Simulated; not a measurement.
**TaGe2: properties at the relaxed cell**

The task, for TaGe2: relax it again with other functionals.

Computed with an electronic-structure code (DFT PBE, scalar-relativistic, plane waves, PAW, unless a step's input says otherwise).

### Step 1. The structure to begin with

Symmetry: P6_222, No. 180, hexagonal system. The conventional cell has a = 5.008 Å, b = 5.008 Å, c = 6.799 Å, α = 90.00°, β = 90.00°, γ = 120.00°. Ta (site symmetry 222) has 10 Ge at 2.69 to 2.91 Å as nearest neighbours. Ge (site symmetry 2) is surrounded by 5 Ge at 2.68 to 2.91 Å and 5 Ta at 2.69 to 2.91 Å.

Coordinates:

```
CELL_PARAMETERS angstrom
5.00787 0.00000 0.00000
-2.50393 4.33694 0.00000
0.00000 0.00000 6.79921
ATOMIC_POSITIONS crystal
Ta 0.50000 0.00000 0.50000
Ta 0.50000 0.50000 0.83333
Ta 0.00000 0.50000 0.16667
Ge 0.16424 0.32848 0.50000
Ge 0.83576 0.16424 0.83333
Ge 0.67152 0.83576 0.16667
Ge 0.83576 0.67152 0.50000
Ge 0.16424 0.83576 0.83333
Ge 0.32848 0.16424 0.16667
```

This cell was relaxed beforehand with the same method: volume 16.41 Å³/atom, gap on the mesh none (metal).

### Step 2. The cell under PBEsol

File input.yaml:

```yaml
crystal:
  lattice:
    - [5.0078662636, 0.0, 0.0]
    - [-2.5039331318, 4.336939403, 0.0]
    - [0.0, 0.0, 6.7992134192]
  atoms:
    - { symbol: Ta, position: [0.5, 0.0, 0.5] }
    - { symbol: Ta, position: [0.5, 0.5, 0.8333333333] }
    - { symbol: Ta, position: [0.0, 0.5, 0.1666666667] }
    - { symbol: Ge, position: [0.1642376603, 0.3284753207, 0.5] }
    - { symbol: Ge, position: [0.8357623397, 0.1642376603, 0.8333333333] }
    - { symbol: Ge, position: [0.6715246793, 0.8357623397, 0.1666666667] }
    - { symbol: Ge, position: [0.8357623397, 0.6715246793, 0.5] }
    - { symbol: Ge, position: [0.1642376603, 0.8357623397, 0.8333333333] }
    - { symbol: Ge, position: [0.3284753207, 0.1642376603, 0.1666666667] }
basis:
  ecutwfc: 420
kpoints:
  mp_grid: { grid: [9, 9, 6] }
hamiltonian:
  xc: pbesol
scf:
  occupations: { method: gaussian, width: 0.1 }
output:
  forces: true
  stress: true
  eigenvalues: true
relax:
  adjacent_minimum: "off"
  f_tol: 0.005
  max_steps: 50
  cell: { stress_tol: 0.05 }
```

Started as:

```bash
$ dft run input.yaml --threads 4 --pin off --max-ram 10240MiB --backend cpu --events-out ev --progress --plain --runs-dir out
```

### Step 3. The cell under PBE+D3(BJ)

input.yaml: that of step 2 with these lines changed.

```diff
@@ -20,3 +20,4 @@
 hamiltonian:
-  xc: pbesol
+  xc: pbe
+  dispersion: d3bj
 scf:
@@ -27,2 +28,6 @@
   eigenvalues: true
+  write_density: true
+  write_potential: true
+  elf: true
+  volumetric_format: npy
 relax:
```

### Step 4. The cell under LDA

input.yaml: that of step 3 with these lines changed.

```diff
@@ -20,4 +20,3 @@
 hamiltonian:
-  xc: pbe
-  dispersion: d3bj
+  xc: lda
 scf:
```

### Step 5. The cell under r2SCAN

input.yaml: that of step 4 with these lines changed.

```diff
@@ -16,3 +16,3 @@
 basis:
-  ecutwfc: 420
+  ecutwfc: 500
 kpoints:
@@ -20,3 +20,3 @@
 hamiltonian:
-  xc: lda
+  xc: r2scan
 scf:
@@ -27,6 +27,2 @@
   eigenvalues: true
-  write_density: true
-  write_potential: true
-  elf: true
-  volumetric_format: npy
 relax:
```

(Steps that only read results are left out.)

Before running it: what results should come out?

The runs gave:

The volumes rise in the order LDA, PBEsol, PBE+D3(BJ), r2SCAN, PBE, over 6.1 %. PBEsol comes nearest to the reported cell (+0.1 %). Spin-orbit coupling is left out for Ta.

Wall-clock times with 9 atoms in the input, where recorded: PBE cell relaxation, 20 s; PBE+D3(BJ) cell relaxation, 23 s; PBEsol cell relaxation, 25 s; LDA cell relaxation, 26 s; r2SCAN cell relaxation, 42 s. They ran on 4 threads of AMD EPYC 9R45 (Zen 5). Each time covers all that its run computed. The hosts were shared, and the program was a development build.
